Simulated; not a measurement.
# Nb2GaP3: what a guessed cell relaxes into

Where does this trial cell of Nb2GaP3 go when cell and atoms are let free?

Computed with an electronic-structure code (DFT PBE, scalar-relativistic, plane waves, PAW, unless a step's input says otherwise).

### Step 1. The system as given

It takes space group P-6m2 (No. 187, hexagonal). Conventional cell: a = 4.164 Å, b = 4.164 Å, c = 8.179 Å, α = 90.00°, β = 90.00°, γ = 120.00°. Nb (site symmetry 3m) has 3 Ga at 3.14 Å and 9 P at 3.14 to 3.17 Å as nearest neighbours. Ga (site symmetry -6m2) is surrounded by 3 P at 2.40 Å. P (site symmetry -6m2) is surrounded by 3 P at 2.40 Å and 6 Nb at 3.17 Å. Around P (site symmetry -6m2) lie 3 Ga at 2.40 Å and 6 Nb at 3.14 Å.

Structure file:

```xyz
6
Lattice="4.1636 0.0000 0.0000 -2.0818 3.6058 0.0000 0.0000 0.0000 8.1785" Properties=species:S:1:pos:R:3 pbc="T T T"
Nb    0.0000    2.4038    2.0268
Nb    0.0000    2.4038    6.1518
Ga    2.0818    1.2019    0.0000
P     2.0818    1.2019    4.0893
P     0.0000    0.0000    0.0000
P     0.0000    0.0000    4.0893
```

The cell is invented: species swapped into a database cell of Gd2CoNi3 (P-6m2, No. 187), with Nb on the Gd sites, Ga on the Co sites and P on the Ni sites. Lengths come from tabulated atomic sizes and are only a guess.

### Step 2. The guess as it stands, on a coarse mesh

input.yaml reads:

```yaml
crystal:
  lattice:
    - [4.16356511, 0.0, 0.0]
    - [-2.08178255, 3.60575315, 0.0]
    - [0.0, 0.0, 8.17853441]
  atoms:
    - { symbol: Nb, position: [0.33333333, 0.66666667, 0.247815] }
    - { symbol: Nb, position: [0.33333333, 0.66666667, 0.752185] }
    - { symbol: Ga, position: [0.66666667, 0.33333333, 0.0] }
    - { symbol: P, position: [0.66666667, 0.33333333, 0.5] }
    - { symbol: P, position: [0.0, 0.0, 0.0] }
    - { symbol: P, position: [0.0, 0.0, 0.5] }
basis:
  ecutwfc: 420
kpoints:
  mp_grid: { grid: [6, 6, 2] }
hamiltonian:
  xc: pbe
scf:
  occupations: { method: gaussian, width: 0.1 }
  lower_state_search: "off"
output:
  forces: true
  stress: true
  eigenvalues: true
```

Started as:

```sh
$ dft run input.yaml --threads 1 --pin off --max-ram 2560MiB --backend cpu --events-out ev --progress --plain --runs-dir out
```

Log, shortened:

```text
Warning: RAYON_NUM_THREADS=1 ignored (pool sized by the plan → 1); use --threads N
[...]
Pseudopotentials: kind: paw
Pseudopotential: Nb, paw, valence charge 13, recommended cutoff 420 eV (normal), Nb.paw
Pseudopotential: Ga, paw, valence charge 13, recommended cutoff 420 eV (normal), Ga.paw
Pseudopotential: P, paw, valence charge 5, recommended cutoff 420 eV (normal), P.paw
Functional definition: PBE
[...]
Crystal: 6 atoms, lattice volume = 122.783 Å³
Basis set: ecut = 420 eV, 2361 PW (Γ), exchange–correlation on 60×60×120 points (8 copies of the dense FFT grid, shifted against one another)
Bands: 33, of which v1, the nominal top of the filled ones, is band 27 counted from 1 (26 counted from 0)
Symmetry: 12 space group operations
[...]
SCF converged after 7 iterations
Free energy (F): -15150.251531 eV
[...]
E sigma→0 (E₀):  -15150.236492 eV
Entropy (-TS):   -0.030078 eV (-5.013 meV/atom)
Fermi energy:    10.655969 eV
[...]
--- Forces (eV/Å), atoms counted from 1 ---
  atom   1  Nb     0.00000000    -0.00000000     0.11567614
  atom   2  Nb    -0.00000000    -0.00000000    -0.11567614
  atom   3  Ga     0.00000000     0.00000000     0.00000000
  atom   4  P     -0.00000000     0.00000000     0.00000000
  atom   5  P     -0.00000000     0.00000000     0.00000000
  atom   6  P     -0.00000000     0.00000000     0.00000000
[...]
--- Stress (GPa, compression-positive) ---
      -11.664166      -0.000000       0.000000
        0.000000     -11.664166       0.000000
        0.000000       0.000000     -25.485171
  P = ⅓ Tr σ = -16.2712 GPa (-162.712 kbar)
--- Band table (eV; the first three rows and the last of 14) ---
[...]
```

Run time: 5.7 s. Hardware: 1 thread of Arm Neoverse V1, shared host; peak memory 0.34 GiB.

Read-out: pressure -16.3 GPa, largest force 0.12 eV/Å, gap on this mesh none (metal). A guess like this is first relaxed loosely on the coarse mesh.

### Step 3. A loose first relaxation

Changes to input.yaml since step 2:

```diff
@@ -25 +25,6 @@
   eigenvalues: true
+relax:
+  adjacent_minimum: "off"
+  f_tol: 0.04
+  max_steps: 70
+  cell: { stress_tol: 0.4 }
```

Started as:

```sh
$ dft run input.yaml --threads 1 --pin off --max-ram 2560MiB --backend cpu --events-out ev --progress --plain --runs-dir out
```

Log:

```text
Warning: RAYON_NUM_THREADS=1 ignored (pool sized by the plan → 1); use --threads N
Engine: dft, aarch64-unknown-linux-gnu
Pseudopotentials: kind: paw
Pseudopotential: Nb, paw, valence charge 13, recommended cutoff 420 eV (normal), Nb.paw
Pseudopotential: Ga, paw, valence charge 13, recommended cutoff 420 eV (normal), Ga.paw
Pseudopotential: P, paw, valence charge 5, recommended cutoff 420 eV (normal), P.paw
Functional definition: PBE
  parameter kappa = 0.804
  parameter beta = 0.06672455060314922
  exchange = pbe_x(kappa = kappa, mu = beta*pi^2/3)
  correlation = pbe_c(beta = beta)
Crystal: 6 atoms, lattice volume = 122.783 Å³
Basis set: ecut = 420 eV, 2361 PW (Γ), exchange–correlation on 60×60×120 points (8 copies of the dense FFT grid, shifted against one another)
Bands: 33, of which v1, the nominal top of the filled ones, is band 27 counted from 1 (26 counted from 0)
Symmetry: 12 space group operations
Space group: P-6m2 (ITA 187), of the structure as read, at distance tolerance 5.0e-5 Å
k-points: 14 of 72 (time reversal used)
Non-local potential: Nb, projectors of the file, l = 0: 3, l = 1: 2, l = 2: 2, l = 3: 1
Non-local potential: Ga, projectors of the file, l = 0: 2, l = 1: 2, l = 2: 3, l = 3: 1
Non-local potential: P, projectors of the file, l = 0: 2, l = 1: 2, l = 2: 2
PAW form: soft (Blöchl's): semilocal exchange-correlation on the pseudo side does not see the compensation charge
PAW one-centre angular grid: Nb, 590 points (default); XC on 64 Gauss nodes
PAW one-centre angular grid: Ga, 590 points (default); XC on 64 Gauss nodes
PAW one-centre angular grid: P, 110 points (default); XC on 64 Gauss nodes
Initial density: superposition of atomic densities (neutral atoms: chi_scale 0, normalization atom), corrected by the library's trained network
Initial wavefunctions: pseudopotential atomic-orbital guess
Functional: x = pbe(κ = 0.804, μ = 0.2195149727645171), c = pbe(β = 0.06672455060314922)
SCF iter   1: F=—  HF=-15150.263255 eV  |F-HF|=—  |Δ(HF+E_count)|=         —  Δρ=4.02e-3  dr2=8.07e-2  ethr=1.77e-3  ⟨swp⟩=6.8  Hψ=2226  notcnv=0
preconditioner: auto → Kerker (q_TF=auto, 2.379 Å⁻¹)  [metal: Δε(μ)=0.016 eV  Ē_g=8.142 eV  σ=0.100 eV  W_gap=0.09  n_scr=36 (ndim 8)  ℏωp=20.7 eV  f_vac=0.000  D(μ)=6.14/eV (n_scr^D=48)]
SCF iter   2: F=—  HF=-15150.254522 eV  |F-HF|=—  |Δ(HF+E_count)|=   8.73e-3  Δρ=2.00e-3  dr2=2.80e-2  ethr=1.49e-4  ⟨swp⟩=2.0  Hψ=685  notcnv=0
SCF iter   3: F=—  HF=-15150.252090 eV  |F-HF|=—  |Δ(HF+E_count)|=   2.43e-3  Δρ=7.88e-4  dr2=1.78e-3  ethr=5.18e-5  ⟨swp⟩=2.4  Hψ=639  notcnv=0
SCF iter   4: F=—  HF=-15150.251586 eV  |F-HF|=—  |Δ(HF+E_count)|=   5.05e-4  Δρ=2.60e-4  dr2=1.20e-4  ethr=3.29e-6  ⟨swp⟩=2.0  Hψ=737  notcnv=0
SCF iter   5: F=—  HF=-15150.251535 eV  |F-HF|=—  |Δ(HF+E_count)|=   5.10e-5  Δρ=1.09e-4  dr2=2.28e-5  ethr=2.22e-7  ⟨swp⟩=2.1  Hψ=747  notcnv=0
SCF iter   6: F=—  HF=-15150.251531 eV  |F-HF|=—  |Δ(HF+E_count)|=   3.48e-6  Δρ=2.37e-5  dr2=9.44e-7  ethr=4.22e-8  ⟨swp⟩=2.5  Hψ=687  notcnv=0
SCF iter   7: F=-15150.251531 eV  HF=-15150.251531 eV  |F-HF|=2.86e-8  |Δ(HF+E_count)|=   8.52e-9  Δρ=5.62e-6  dr2=6.29e-8  ethr=1.85e-10  ⟨swp⟩=8.9  Hψ=2183  notcnv=0
SCF 1 converged in 7 iterations: F = -15150.251531 eV  dr2 = 6.29e-8
relax step   1: F+E_penalty+E_count = -15150.25153138 eV  Δ(F+E_penalty+E_count) = +0.000e0 eV  max|allowed force component| = 1.157e-1 eV/Å  Δτ_max = 0.0000 Å  P = -16.271 GPa  Ω = 122.783 Å³  (7 SCF iters, dr2 threshold 1.00e-7 eV, accepted)
Crystal: 6 atoms, lattice volume = 113.193 Å³
Basis set: ecut = 420 eV, 2185 PW (Γ), exchange–correlation on 60×60×120 points (8 copies of the dense FFT grid, shifted against one another)
Initial density: handed on by an earlier stage of this run
Initial wavefunctions: those handed on with the density
iter 1 solved again at ethr=1.06e-4 eV; its pass at ethr=3.10e-3 eV (dr2=5.73e-2 eV) is discarded
SCF iter   1: F=—  HF=-15151.428120 eV  |F-HF|=—  |Δ(HF+E_count)|=         —  Δρ=4.45e-3  dr2=5.77e-2  ethr=1.06e-4  ⟨swp⟩=2.0  Hψ=2780  notcnv=0
preconditioner: auto → Kerker (q_TF=auto, 2.412 Å⁻¹)  [metal: Δε(μ)=0.011 eV  Ē_g=8.565 eV  σ=0.100 eV  W_gap=0.06  n_scr=34 (ndim 8)  ℏωp=21.5 eV  f_vac=0.000  D(μ)=7.01/eV (n_scr^D=68)]
SCF iter   2: F=—  HF=-15151.420508 eV  |F-HF|=—  |Δ(HF+E_count)|=   7.61e-3  Δρ=2.35e-3  dr2=1.66e-2  ethr=1.06e-4  ⟨swp⟩=1.6  Hψ=480  notcnv=0
SCF iter   3: F=—  HF=-15151.417679 eV  |F-HF|=—  |Δ(HF+E_count)|=   2.83e-3  Δρ=5.43e-4  dr2=6.42e-4  ethr=3.07e-5  ⟨swp⟩=2.0  Hψ=589  notcnv=0
SCF iter   4: F=—  HF=-15151.417703 eV  |F-HF|=—  |Δ(HF+E_count)|=   2.46e-5  Δρ=4.20e-4  dr2=1.92e-4  ethr=1.19e-6  ⟨swp⟩=2.1  Hψ=736  notcnv=0
SCF iter   5: F=—  HF=-15151.417560 eV  |F-HF|=—  |Δ(HF+E_count)|=   1.44e-4  Δρ=1.06e-4  dr2=1.75e-5  ethr=3.55e-7  ⟨swp⟩=2.0  Hψ=719  notcnv=0
SCF iter   6: F=—  HF=-15151.417559 eV  |F-HF|=—  |Δ(HF+E_count)|=   2.88e-7  Δρ=4.55e-5  dr2=4.25e-6  ethr=3.25e-8  ⟨swp⟩=2.2  Hψ=626  notcnv=0
SCF iter   7: F=-15151.417559 eV  HF=-15151.417559 eV  |F-HF|=6.40e-8  |Δ(HF+E_count)|=   7.23e-7  Δρ=7.97e-6  dr2=1.15e-7  ethr=1.11e-9  ⟨swp⟩=4.8  Hψ=2352  notcnv=0
SCF 2 converged in 7 iterations: F = -15151.417559 eV  dr2 = 1.15e-7
relax step   2: F+E_penalty+E_count = -15151.41755855 eV  Δ(F+E_penalty+E_count) = -1.166e0 eV  max|allowed force component| = 3.060e-1 eV/Å  Δτ_max = 0.0074 Å  P = -13.628 GPa  Ω = 113.193 Å³  energy of the carried Pulay correction = +1.565e-3 eV  (7 SCF iters, dr2 threshold 6.00e-7 eV, accepted)
Crystal: 6 atoms, lattice volume = 104.831 Å³
Basis set: ecut = 420 eV, 2029 PW (Γ), exchange–correlation on 60×60×120 points (8 copies of the dense FFT grid, shifted against one another)
iter 1 solved again at ethr=1.34e-4 eV; its pass at ethr=3.10e-3 eV (dr2=7.22e-2 eV) is discarded
SCF iter   1: F=—  HF=-15152.372281 eV  |F-HF|=—  |Δ(HF+E_count)|=         —  Δρ=5.72e-3  dr2=7.28e-2  ethr=1.34e-4  ⟨swp⟩=1.7  Hψ=2938  notcnv=0
preconditioner: auto → Kerker (q_TF=auto, 2.443 Å⁻¹)  [metal: Δε(μ)=0.005 eV  Ē_g=8.904 eV  σ=0.100 eV  W_gap=0.03  n_scr=22 (ndim 8)  ℏωp=22.4 eV  f_vac=0.000  D(μ)=5.71/eV (n_scr^D=54)]
SCF iter   2: F=—  HF=-15152.361667 eV  |F-HF|=—  |Δ(HF+E_count)|=   1.06e-2  Δρ=2.89e-3  dr2=1.67e-2  ethr=1.34e-4  ⟨swp⟩=1.9  Hψ=533  notcnv=0
SCF iter   3: F=—  HF=-15152.358490 eV  |F-HF|=—  |Δ(HF+E_count)|=   3.18e-3  Δρ=6.79e-4  dr2=6.85e-4  ethr=3.08e-5  ⟨swp⟩=2.1  Hψ=755  notcnv=0
SCF iter   4: F=—  HF=-15152.358381 eV  |F-HF|=—  |Δ(HF+E_count)|=   1.09e-4  Δρ=2.32e-4  dr2=5.42e-5  ethr=1.27e-6  ⟨swp⟩=2.0  Hψ=773  notcnv=0
SCF iter   5: F=—  HF=-15152.358336 eV  |F-HF|=—  |Δ(HF+E_count)|=   4.51e-5  Δρ=1.11e-4  dr2=1.28e-5  ethr=1.00e-7  ⟨swp⟩=3.0  Hψ=858  notcnv=0
SCF iter   6: F=—  HF=-15152.358334 eV  |F-HF|=—  |Δ(HF+E_count)|=   2.09e-6  Δρ=3.72e-5  dr2=2.38e-6  ethr=2.37e-8  ⟨swp⟩=2.0  Hψ=772  notcnv=0
SCF iter   7: F=-15152.358334 eV  HF=-15152.358334 eV  |F-HF|=2.97e-8  |Δ(HF+E_count)|=   3.32e-7  Δρ=6.62e-6  dr2=7.00e-8  ethr=1.11e-9  ⟨swp⟩=7.2  Hψ=2399  notcnv=0
SCF 3 converged in 7 iterations: F = -15152.358334 eV  dr2 = 7.00e-8
relax step   3: F+E_penalty+E_count = -15152.35833373 eV  Δ(F+E_penalty+E_count) = -9.408e-1 eV  max|allowed force component| = 5.454e-1 eV/Å  Δτ_max = 0.0310 Å  P = -9.479 GPa  Ω = 104.831 Å³  energy of the carried Pulay correction = +3.038e-3 eV  (7 SCF iters, dr2 threshold 6.00e-7 eV, accepted)
[... from here on, the SCF cycles and remarks between the steps are left out ...]
relax step   4: F+E_penalty+E_count = -15153.05159670 eV  Δ(F+E_penalty+E_count) = -6.933e-1 eV  max|allowed force component| = 8.168e-1 eV/Å  Δτ_max = 0.0630 Å  P = -4.052 GPa  Ω = 98.027 Å³  energy of the carried Pulay correction = +4.319e-3 eV  (7 SCF iters, dr2 threshold 6.00e-7 eV, accepted)
relax step   5: F+E_penalty+E_count = -15153.59809644 eV  Δ(F+E_penalty+E_count) = -5.465e-1 eV  max|allowed force component| = 1.063e0 eV/Å  Δτ_max = 0.1205 Å  P = +1.937 GPa  Ω = 93.375 Å³  energy of the carried Pulay correction = +5.241e-3 eV  (8 SCF iters, dr2 threshold 6.00e-7 eV, accepted)
relax step   6: F+E_penalty+E_count = -15153.73193072 eV  Δ(F+E_penalty+E_count) = -1.338e-1 eV  max|allowed force component| = 1.299e0 eV/Å  Δτ_max = 0.1955 Å  P = +8.643 GPa  Ω = 92.133 Å³  energy of the carried Pulay correction = +5.494e-3 eV  (8 SCF iters, dr2 threshold 6.00e-7 eV, accepted)
relax step   7: F+E_penalty+E_count = -15153.84652228 eV  Δ(F+E_penalty+E_count) = -1.146e-1 eV  max|allowed force component| = 6.577e-1 eV/Å  Δτ_max = 0.0940 Å  P = +2.026 GPa  Ω = 94.872 Å³  energy of the carried Pulay correction = +4.940e-3 eV  (7 SCF iters, dr2 threshold 6.00e-7 eV, accepted)
relax step   8: F+E_penalty+E_count = -15153.88355790 eV  Δ(F+E_penalty+E_count) = -3.704e-2 eV  max|allowed force component| = 3.301e-1 eV/Å  Δτ_max = 0.0065 Å  P = -0.506 GPa  Ω = 96.716 Å³  energy of the carried Pulay correction = +4.575e-3 eV  (7 SCF iters, dr2 threshold 6.00e-7 eV, accepted)
relax step   9: F+E_penalty+E_count = -15153.89571282 eV  Δ(F+E_penalty+E_count) = -1.215e-2 eV  max|allowed force component| = 1.481e-1 eV/Å  Δτ_max = 0.0244 Å  P = +0.358 GPa  Ω = 96.499 Å³  energy of the carried Pulay correction = +4.617e-3 eV  (6 SCF iters, dr2 threshold 6.00e-7 eV, accepted)
relax step  10: F+E_penalty+E_count = -15153.90204062 eV  Δ(F+E_penalty+E_count) = -6.328e-3 eV  max|allowed force component| = 5.791e-2 eV/Å  Δτ_max = 0.0268 Å  P = +0.075 GPa  Ω = 97.246 Å³  energy of the carried Pulay correction = +4.471e-3 eV  (6 SCF iters, dr2 threshold 6.00e-7 eV, accepted)
relax step  11: F+E_penalty+E_count = -15153.90260188 eV  Δ(F+E_penalty+E_count) = -5.613e-4 eV  max|allowed force component| = 7.502e-3 eV/Å  Δτ_max = 0.0141 Å  P = -0.016 GPa  Ω = 97.605 Å³  energy of the carried Pulay correction = +4.401e-3 eV  (6 SCF iters, dr2 threshold 2.10e-7 eV, accepted)
Basis set: ecut = 420 eV, 1899 PW (Γ), exchange–correlation on 60×60×90 points (8 copies of the dense FFT grid, shifted against one another)
Initial wavefunctions: pseudopotential atomic-orbital guess (no wavefunctions were taken with the density)
iter 1 solved again at ethr=3.50e-7 eV; its pass at ethr=3.10e-3 eV (dr2=1.89e-4 eV) is discarded
SCF iter   1: F=—  HF=-15153.900343 eV  |F-HF|=—  |Δ(HF+E_count)|=         —  Δρ=1.97e-4  dr2=7.24e-6  ethr=3.50e-7  ⟨swp⟩=3.1  Hψ=3138  notcnv=0
preconditioner: auto → Kerker (q_TF=auto, 2.472 Å⁻¹)  [metal: Δε(μ)=0.073 eV  Ē_g=9.211 eV  σ=0.100 eV  W_gap=0.39  n_scr=22 (ndim 8)  ℏωp=23.2 eV  f_vac=0.000  D(μ)=5.41/eV (n_scr^D=42)]
SCF iter   2: F=—  HF=-15153.900350 eV  |F-HF|=—  |Δ(HF+E_count)|=   7.30e-6  Δρ=1.44e-4  dr2=6.88e-6  ethr=1.34e-8  ⟨swp⟩=2.2  Hψ=693  notcnv=0
SCF iter   3: F=—  HF=-15153.900352 eV  |F-HF|=—  |Δ(HF+E_count)|=   2.16e-6  Δρ=3.30e-5  dr2=2.85e-7  ethr=1.27e-8  ⟨swp⟩=2.0  Hψ=672  notcnv=0
SCF iter   4: F=—  HF=-15153.900355 eV  |F-HF|=—  |Δ(HF+E_count)|=   2.35e-6  Δρ=6.36e-6  dr2=2.37e-8  ethr=5.28e-10  ⟨swp⟩=2.0  Hψ=729  notcnv=0
iter 5 did not close the SCF: its close was put off for the readings that it lacked (scf_convergence_deferred on its scf_iter line)
SCF iter   5: F=-15153.900355 eV  HF=-15153.900355 eV  |F-HF|=5.82e-11  |Δ(HF+E_count)|=   5.43e-8  Δρ=1.35e-6  dr2=1.05e-9  ethr=4.39e-11  ⟨swp⟩=2.0  Hψ=732  notcnv=0
SCF iter   6: F=-15153.900355 eV  HF=-15153.900355 eV  |F-HF|=9.09e-12  |Δ(HF+E_count)|=  7.44e-10  Δρ=1.98e-7  dr2=3.77e-11  ethr=1.94e-12  ⟨swp⟩=2.9  Hψ=1773  notcnv=0
SCF 12 converged in 6 iterations: F = -15153.900355 eV  dr2 = 3.77e-11
relax step  12: F+E_penalty+E_count = -15153.90035460 eV  Δ(F+E_penalty+E_count) = +2.247e-3 eV  max|allowed force component| = 7.564e-3 eV/Å  Δτ_max = 0.0000 Å  P = -0.029 GPa  Ω = 97.605 Å³  stress off target by 5.91e-2 GPa  SCF on the basis re-selected at this cell (its energy is not comparable with the rows above)  (6 SCF iters)
basis re-selected at this cell: Δ(F+E_penalty+E_count) = +2.247e-3 eV, ΔP = -0.013 GPa vs the last step (what re-selecting the basis moved, of the pressure what is left beyond the Pulay correction that the steps carried, after the strain that the cell walked since its last selection, with what the two solves' SCF thresholds leave and, on support functions, any second-order correction that the steps lacked; it is no measure of the basis error at this ecutwfc). The dense FFT grid was sized anew with the basis: this SCF ran on 30×30×45 points, the steps before it on 30×30×60, so part of this shift can come from that change (see relax.cell in the input reference). This SCF's stress stands 5.91e-2 GPa from its target on what of the cell is left free (relax.cell.stress_tol is 4.00e-1 GPa) and its largest allowed force component is 7.56e-3 eV/Å (relax.f_tol is 4.00e-2 eV/Å): within both
SCF converged after 6 iterations
Free energy (F): -15153.900355 eV
Harris-Foulkes:  -15153.900355 eV  (|F-HF|=9.09e-12)
Internal energy: -15153.873302 eV  (E = F + TS)
E sigma→0 (E₀):  -15153.886828 eV
Entropy (-TS):   -0.027052 eV (-4.509 meV/atom)
Fermi energy:    13.967539 eV
--- Per-component energies (eV) ---
  E_band       = -144.814554
  E_kinetic    = 1118.768061
  E_local      = -3714.144357  (includes V_loc(G=0)·N_el)
  E_nonlocal   = 766.444054
  E_hartree    = 1499.213727
  E_xc         = -606.492830
  E_vxc        = -668.926512  (∫ρ·V_xc dr)
  E_paw        = -9842.001749  (= ΣΔE_a)
  E_vpaw       = -645.383339  (= ΣTr[D̂ρ^β])
  E_aug_tail   = -0.000087  (compensation charges beyond the density's cutoff)
  E_ewald      = -4375.660122
  E_smearing   = -0.027052  (= −TS)
  E_closure    = 0.000000  (closes the sum)
  Σ components = -15153.900355   (vs F -15153.900355, Δ=0.00e0)
--- Forces (eV/Å), atoms counted from 1 ---
  atom   1  Nb     0.00000000    -0.00000000    -0.00756353
  atom   2  Nb     0.00000000    -0.00000000     0.00756353
  atom   3  Ga     0.00000000     0.00000000     0.00000000
  atom   4  P     -0.00000000     0.00000000     0.00000000
  atom   5  P      0.00000000    -0.00000000     0.00000000
  atom   6  P      0.00000000    -0.00000000     0.00000000
  max |Σ_I F_I| component: 5.18e-16 eV/Å
--- Stress (GPa, compression-positive) ---
       -0.014043      -0.000000       0.000000
       -0.000000      -0.014043       0.000000
        0.000000       0.000000      -0.059089
  P = ⅓ Tr σ = -0.0291 GPa (-0.291 kbar)
--- Band table (eV; the first three rows and the last of 14) ---
  k-point 0: bands = ["-41.4664", "-41.3515", "-17.9380", "-17.5767", "-17.5767", "-17.4592", "-17.4592", "-17.0753", "-1.2990", "-1.2877", "-1.2877", "-1.1881", "-1.1881", "-0.7326", "1.8236", "6.5523", "7.6594", "7.6594", "7.8021", "10.1841", "10.1841", "11.2221", "11.2221", "11.4867", "12.2697", "12.3378", "12.7777", "12.7777", "14.2072", "14.5860", "14.5860", "15.2510", "15.2510"]
  k-point 1: bands = ["-41.4654", "-41.3525", "-17.9141", "-17.5744", "-17.5744", "-17.4616", "-17.4616", "-17.1030", "-1.2977", "-1.2875", "-1.2875", "-1.1884", "-1.1884", "-0.5770", "1.3992", "7.7477", "7.7477", "7.8293", "8.1153", "9.6257", "10.3821", "10.3821", "10.5213", "10.5213", "11.6709", "12.5863", "13.2027", "13.2027", "14.3911", "14.3911", "15.3401", "15.8117", "15.8117"]
  k-point 2: bands = ["-41.4660", "-41.3511", "-17.9349", "-17.5896", "-17.5796", "-17.4680", "-17.4614", "-17.0745", "-1.3222", "-1.2773", "-1.2566", "-1.1914", "-1.1885", "-0.4509", "1.9927", "5.4372", "6.9067", "7.5285", "8.9025", "9.7935", "9.8607", "11.1895", "11.3303", "11.5638", "11.7567", "12.5652", "13.0817", "13.5442", "14.6855", "15.0013", "15.1741", "15.3955", "15.8372"]
  k-point 13: bands = ["-41.4634", "-41.3508", "-17.9016", "-17.6092", "-17.6091", "-17.4871", "-17.4871", "-17.0973", "-1.3381", "-1.2504", "-1.2057", "-1.1993", "-1.1935", "1.7946", "1.8444", "2.9757", "5.7250", "6.5511", "8.1361", "9.9717", "10.4521", "10.4533", "10.6199", "12.8658", "12.8969", "13.7062", "14.0471", "15.0840", "15.2636", "15.3288", "15.3964", "15.7623", "16.2072"]
--- Relaxed structure (11 steps of the walk, 11 accepted, 1 SCFs on fresh bases) ---
  F+E_penalty+E_count = -15153.90035460 eV   max|allowed force component| = 7.564e-3 eV/Å   (the final SCF, on the basis selected at the relaxed cell)
  cell:  # Å, volume = 97.6054 Å³
    - [4.154536702250777, -2.8804918879727335e-9, 0.0]
    - [-2.0772683486308097, 3.5979343265442463, 0.0]
    - [0.0, 0.0, 6.52977017636041]
  atoms:
    - { symbol: Nb, position: [0.33333333333333326, 0.6666666666666664, 0.29613540230810853] }
    - { symbol: Nb, position: [0.33333333333333326, 0.6666666666666664, 0.7038645976918917] }
    - { symbol: Ga, position: [0.6666666666666667, 0.3333333333333333, 1.9443131331302586e-18] }
    - { symbol: P, position: [0.6666666666666667, 0.3333333333333333, 0.5] }
    - { symbol: P, position: [-2.083723707944842e-34, 6.824955504808324e-34, 1.9443131331302586e-18] }
    - { symbol: P, position: [-8.544378580141734e-34, -1.596446114807704e-33, 0.5] }
```

It took 89 s on 1 thread of Arm Neoverse V1, shared host; peak memory 0.37 GiB.

Step by step:

```
step  E - E(step 1) (eV/cell)  largest force component (eV/Å)  pressure (GPa)  volume (Å³)
   1                   0.0000                          0.1157          -16.27       122.78
   2                  -1.1660                          0.3060          -13.63       113.19
   3                  -2.1068                          0.5454           -9.48       104.83
   4                  -2.8001                          0.8168           -4.05        98.03
   5                  -3.3466                          1.0627            1.94        93.38
   6                  -3.4804                          1.2990            8.64        92.13
   7                  -3.5950                          0.6577            2.03        94.87
   8                  -3.6320                          0.3301           -0.51        96.72
   9                  -3.6442                          0.1481            0.36        96.50
  10                  -3.6505                          0.0579            0.08        97.25
  11                  -3.6511                          0.0075           -0.02        97.61
  12                  -3.6488                          0.0076           -0.03        97.61
```

Step 1 is the start. Step 12 repeats the geometry before it on a plane-wave basis chosen anew for that cell, so its energy need not be comparable with the rows above.

|  | before | after | change |
| --- | --- | --- | --- |
| a (Å) | 4.164 | 4.155 | -0.2 % |
| b (Å) | 4.164 | 4.155 | -0.2 % |
| c (Å) | 8.179 | 6.530 | -20.2 % |
| volume (Å³/atom) | 20.46 | 16.27 | -20.5 % |
| shortest distance (Å) | 2.404 | 2.399 | -0.2 % |
| space group (0.01 Å) | P-6m2 | P-6m2 | same |

Forces and stress were held to the start's 12 operations: a distortion of lower symmetry was not tested.

(Part 1 of 3 ends here.)
